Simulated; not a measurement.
# Mg: stress in a strained cell

Aim: deform Mg (equal xx and yy strain of +3 %) and compute stress, forces and field gradients with LAPW, PAW and all-electron datasets made for the crystal.

Computed with an electronic-structure code (DFT PBEsol, scalar-relativistic, unless a step's input says otherwise).

### 1 Starting point

It takes space group P6_3/mmc (No. 194, hexagonal). The conventional cell has a = 3.209 Å, b = 3.209 Å, c = 5.210 Å, α = 90.00°, β = 90.00°, γ = 120.00°. Around Mg (site symmetry -6m2) lie 12 Mg at 3.20 to 3.21 Å.

Coordinates:

```
Mg
1.0
     3.20927    0.00000    0.00000
    -1.60464    2.77931    0.00000
     0.00000    0.00000    5.21033
Mg
2
Direct
  0.33333 0.66667 0.25000
  0.66667 0.33333 0.75000
```

Atoms are numbered in the order of the input: Mg1, Mg2.

### 2 The deformed structure

Space group P6_3/mmc before, P6_3/mmc after.

### 3 LAPW, all electrons

input.yaml reads:

```yaml
crystal:
  lattice:
    - [3.3055496785, 0.0, 0.0]
    - [-1.6527748392, 2.862689995, 0.0]
    - [0.0, 0.0, 5.21033]
  atoms:
    - { symbol: Mg, position: [0.3333333333, 0.6666666667, 0.25] }
    - { symbol: Mg, position: [0.6666666667, 0.3333333333, 0.75] }
kpoints:
  mp_grid: { grid: [12, 12, 7] }
  band_path:
    path:
      - [0.0, 0.0, 0.0]
      - [0.5, 0.0, 0.0]
      - [0.3333333333, 0.3333333333, 0.0]
      - [0.0, 0.0, 0.0]
      - [0.0, 0.0, 0.5]
      - [0.5, 0.0, 0.5]
      - [0.3333333333, 0.3333333333, 0.5]
      - [0.0, 0.0, 0.5]
      - [0.5, 0.0, 0.5]
    npoints: 5
scf:
  occupations: { method: fermi_dirac, width: 0.08 }
hamiltonian:
  xc: pbesol
  pseudopotentials: { kind: all_electron, lapw: { basis_error: 0.0005 } }
output:
  forces: true
  stress: true
  eigenvalues: true
```

The run is started by

```bash
$ dft run input.yaml --threads 1 --pin off --max-ram 3072MiB --backend cpu --events-out ev --progress --plain --runs-dir out
```

Log, shortened:

```text
LAPW: plane waves up to 5.439 Å⁻¹, error target 5.0e-4 eV per atom; small_component_spin mean_spin; Mg in spheres of 1.615 Å, 10 of its electrons in bands, Dirac shells []
[...]
Pseudopotentials: kind: all_electron
Pseudopotential: Mg, LAPW, valence charge 10, Koelling and Harmon's equation, gaussian nucleus
Functional definition: PBEsol
[...]
Crystal: 2 atoms, lattice volume = 49.304 Å³
Basis set: ecut = 112.70941303282869 eV, 135 PW (Γ), exchange–correlation at level 2
Bands: 14, of which v1, the nominal top of the filled ones, is band 10 counted from 1 (9 counted from 0)
Symmetry: 24 space group operations
Space group: P63/mmc (ITA 194), of the structure as read, at distance tolerance 3.7e-5 Å
k-points: 76 of 1008
[...]
SCF iter   1: F=—  HF=-10879.278834 eV  |F-HF|=—  |Δ(HF+E_count)|=         —  Δρ=7.43e-3  dr2=2.39e-2  ethr=1.19e-4  ⟨swp⟩=3.1  Hψ=8039  notcnv=0
[...]
SCF iter   6: F=-10879.259905 eV  HF=-10879.259905 eV  |F-HF|=5.73e-10  |Δ(HF+E_count)|=   6.04e-8  Δρ=1.69e-6  dr2=1.69e-9  ethr=1.52e-9  ⟨swp⟩=2.0  Hψ=3035  notcnv=0
[...]
NSCF: frozen V_eff on 41 k-points
SCF converged after 6 iterations
Free energy (F): -10879.259905 eV
[...]
E sigma→0 (E₀):  -10879.250857 eV
Entropy (-TS):   -0.018096 eV (-9.048 meV/atom)
Fermi energy:    4.754955 eV
[...]
--- Forces (eV/Å), atoms counted from 1 ---
  atom   1  Mg    -0.00000000     0.00000000     0.00000000
  atom   2  Mg    -0.00000000    -0.00000000    -0.00000000
[...]
--- Stress (GPa, compression-positive) ---
       -3.042369       0.000000       0.000000
        0.000000      -3.042369       0.000000
        0.000000       0.000000      -2.408590
  P = ⅓ Tr σ = -2.8311 GPa (-28.311 kbar)
--- Band table (eV; the first three rows and the last of 76) ---
  k-point 0: bands = ["-70.9906", "-70.9882", "-37.9508", "-37.9292", "-37.9292", "-37.9248", "-37.9248", "-37.9239", "-1.8242", "3.3848", "3.8289", "14.9279", "14.9279", "15.0227"]
[...]
```

Run time: 5.1 s. Hardware: 1 thread of Arm Neoverse V2, shared host; peak memory 0.23 GiB.

Read from it: pressure -2.83 GPa; no gap.

### 4 Frozen-core PAW

input.yaml reads:

```yaml
crystal:
  lattice:
    - [3.3055496785, 0.0, 0.0]
    - [-1.6527748392, 2.862689995, 0.0]
    - [0.0, 0.0, 5.21033]
  atoms:
    - { symbol: Mg, position: [0.3333333333, 0.6666666667, 0.25] }
    - { symbol: Mg, position: [0.6666666667, 0.3333333333, 0.75] }
kpoints:
  mp_grid: { grid: [12, 12, 7] }
scf:
  occupations: { method: fermi_dirac, width: 0.08 }
hamiltonian:
  xc: pbesol
  pseudopotentials: { kind: paw }
output:
  forces: true
  stress: true
  eigenvalues: true
  efg: { contact_densities: true }
  write_density: true
  write_potential: true
  elf: true
  volumetric_format: npy
```

The run is started by

```bash
$ dft run input.yaml --threads 1 --pin off --max-ram 3072MiB --backend cpu --events-out ev --progress --plain --runs-dir out
```

Log, shortened:

```text
[...]
Pseudopotentials: kind: paw
Pseudopotential: Mg, paw, valence charge 10, recommended cutoff 420 eV (normal)
[... 1 set-up line as earlier in the session ...]
[...]
Crystal: 2 atoms, lattice volume = 49.304 Å³
Basis set: ecut = 420 eV, 977 PW (Γ), exchange–correlation on 48×48×72 points (8 copies of the dense FFT grid, shifted against one another)
Bands: 14, of which v1, the nominal top of the filled ones, is band 10 counted from 1 (9 counted from 0)
[... 2 set-up lines as earlier in the session ...]
k-points: 76 of 1008
[...]
SCF iter   1: F=—  HF=-3824.071500 eV  |F-HF|=—  |Δ(HF+E_count)|=         —  Δρ=1.72e-3  dr2=7.99e-4  ethr=1.77e-3  ⟨swp⟩=5.1  Hψ=5419  notcnv=0
[...]
--- Forces (eV/Å), atoms counted from 1 ---
  atom   1  Mg     0.00000000     0.00000000     0.00000000
  atom   2  Mg    -0.00000000    -0.00000000    -0.00000000
[...]
--- Stress (GPa, compression-positive) ---
       -3.023089       0.000000       0.000000
        0.000000      -3.023089       0.000000
        0.000000       0.000000      -2.387928
  P = ⅓ Tr σ = -2.8114 GPa (-28.114 kbar)
--- PAW observables at the nuclei: V_zz in 10²¹ V/m², potentials from the cell's mean, atoms counted from 1 ---
  atom   1  Mg V_zz =    -0.029932   η = 0.0000   by run symmetry: allowed
            electrostatic potential = -1097.628472 V   contact ρ = 7766.180452 e/Å³
  atom   2  Mg V_zz =    -0.029932   η = 0.0000   by run symmetry: allowed
            electrostatic potential = -1097.628472 V   contact ρ = 7766.180452 e/Å³
--- Band table (eV; the first three rows and the last of 76) ---
  k-point 0: bands = ["-70.7201", "-70.7177", "-37.6748", "-37.6532", "-37.6532", "-37.6487", "-37.6487", "-37.6478", "-1.5864", "3.6232", "4.0668", "15.1727", "15.1727", "15.2705"]
[...]
```

Run time: 3.9 s. Hardware: 1 thread of Arm Neoverse V2, shared host; peak memory 0.32 GiB.

In short: pressure -2.81 GPa; no gap; Vzz Mg1 -0.03 (η = 0.00) (10²¹ V/m²).

Density in a lattice plane of the grid's cell (edges 3.31 and 5.21 Å, at 0.333 of the third edge), which holds Mg.

Ten even steps from '0' (0.08 e/Å³) to '9' (25.78 e/Å³):
```
0000000000000000
0000000000000000
0000000000110000
0000000002563100
0000000014996200
0000000002563100
0000000000110000
0000000000000000
0000000000000000
0000000000000000
0000000000000000
0000000000000000
0000000000000000
0000000000000000
0000000000000000
0000000000000000
0000000000000000
0000000000000000
0000000000000000
0000000000000000
```
Columns run along the first of these edges and rows up along the second, over one cell in 16 and 20 even steps from the bottom left corner. Atoms in the plane (fractional): Mg at (0.67, 0.75).

ELF in the same plane.

Ten even steps from '0' (0.05) to '9' (0.66):
```
7777776531101246
6777764100110002
3688741014565200
1688630145445520
1588620155324530
1588630145445520
3688741014554200
6777764100110002
7777776521001246
7777778776656778
7666678888888888
6433457899999987
3111125789999986
1000013689999974
1000013689999974
1000013689999974
3100125789999986
6433456899999987
7666677889999888
7777778877666778
```
Columns run along the first of these edges and rows up along the second, over one cell in 16 and 20 even steps from the bottom left corner. Atoms in the plane (fractional): Mg at (0.67, 0.75).

Both are smooth fields of the valence electrons: close to the nuclei they are not physical.

Outside the cores ELF peaks at 0.66 between the atoms, 1.8 Å from Mg.

### 5 Datasets made for this crystal

Edit input.yaml of step 4 so:

```diff
@@ -14,3 +14,3 @@
   xc: pbesol
-  pseudopotentials: { kind: paw }
+  pseudopotentials: { kind: all_electron, datasets: crystal }
 output:
@@ -20,5 +20 @@
   efg: { contact_densities: true }
-  write_density: true
-  write_potential: true
-  elf: true
-  volumetric_format: npy
```

The run is started by

```bash
$ dft run input.yaml --threads 1 --pin off --max-ram 3072MiB --backend cpu --events-out ev --progress --plain --runs-dir out
```

Log, shortened:

```text
[...]
band count auto-derived: 7 (N_el = 4.0; filled up to band 2; 6 by the electrons, moments and atoms)
[...]
[... 1 set-up line as earlier in the session ...]
Pseudopotential: Mg, paw, valence charge 2, recommended cutoff 100 eV (normal), Koelling and Harmon's equation, gaussian nucleus
[... 1 set-up line as earlier in the session ...]
[...]
Crystal: 2 atoms, lattice volume = 49.304 Å³
Basis set: ecut = 100 eV, 111 PW (Γ), exchange–correlation on 24×24×36 points (8 copies of the dense FFT grid, shifted against one another)
Bands: 7, of which v1, the nominal top of the filled ones, is band 2 counted from 1 (1 counted from 0)
[... 2 set-up lines as earlier in the session ...]
k-points: 76 of 1008
[...]
SCF iter   1: F=—  HF=-10879.281985 eV  |F-HF|=—  |Δ(HF+E_count)|=         —  Δρ=1.38e-2  dr2=1.20e-1  ethr=2.94e-3  ⟨swp⟩=3.4  Hψ=3540  notcnv=0
[...]
  The terms above E_closure are by the made datasets' own strengths, without shells solved beside the bands.
--- Forces (eV/Å), atoms counted from 1 ---
  atom   1  Mg     0.00000000     0.00000000     0.00000000
  atom   2  Mg    -0.00000000    -0.00000000    -0.00000000
[...]
--- Stress (GPa, compression-positive) ---
       -3.044371       0.000000       0.000000
       -0.000000      -3.044371       0.000000
        0.000000       0.000000      -2.410186
  P = ⅓ Tr σ = -2.8330 GPa (-28.330 kbar)
--- PAW observables at the nuclei: V_zz in 10²¹ V/m², potentials from the cell's mean, atoms counted from 1 ---
  atom   1  Mg V_zz =    -0.033932   η = 0.0000   by run symmetry: allowed
            electrostatic potential = -1096.620010 V   contact ρ = 7770.497882 e/Å³
  atom   2  Mg V_zz =    -0.033932   η = 0.0000   by run symmetry: allowed
            electrostatic potential = -1096.620010 V   contact ρ = 7770.497882 e/Å³
--- Band table (eV; the first three rows and the last of 76) ---
  k-point 0: bands = ["-1.8242", "3.3848", "3.8289", "14.9279", "14.9279"]
[...]
```

Run time: 1.8 s. Hardware: 1 thread of Arm Neoverse V2, shared host; peak memory 0.25 GiB.

This run gives: pressure -2.83 GPa; no gap; Vzz Mg1 -0.03 (η = 0.00) (10²¹ V/m²).

### 6 Stress and forces compared

Stress (GPa, compression positive):

```
          method     xx     yy     zz    yz    xz    xy
            LAPW  -3.04  -3.04  -2.41  0.00  0.00  0.00
             PAW  -3.02  -3.02  -2.39  0.00  0.00  0.00
crystal datasets  -3.04  -3.04  -2.41  0.00  0.00  0.00
```

| method | pressure (GPa) | Vzz Mg1 (10²¹ V/m²) | SCF cycles, all passes |
| --- | --- | --- | --- |
| LAPW | -2.83 | – | 6 |
| PAW | -2.81 | -0.03 | 6 |
| crystal datasets | -2.83 | -0.03 | 5 |

### 7 Summary of results

| quantity | value |
| --- | --- |
| pressure | LAPW -2.83, PAW -2.81, crystal datasets -2.83 GPa |
| largest shear or deviatoric stress (LAPW) | 0.42 GPa |

In words: The largest part of the stress beyond the pressure is 0.42 GPa in size, in the zz component; the atoms are carried along and not relaxed. No run of the undeformed cell stands beside it, so the pressure holds what the given cell had before the change. PAW: stress within 0.02 GPa of LAPW. Crystal datasets: stress within 0.01 GPa of LAPW.
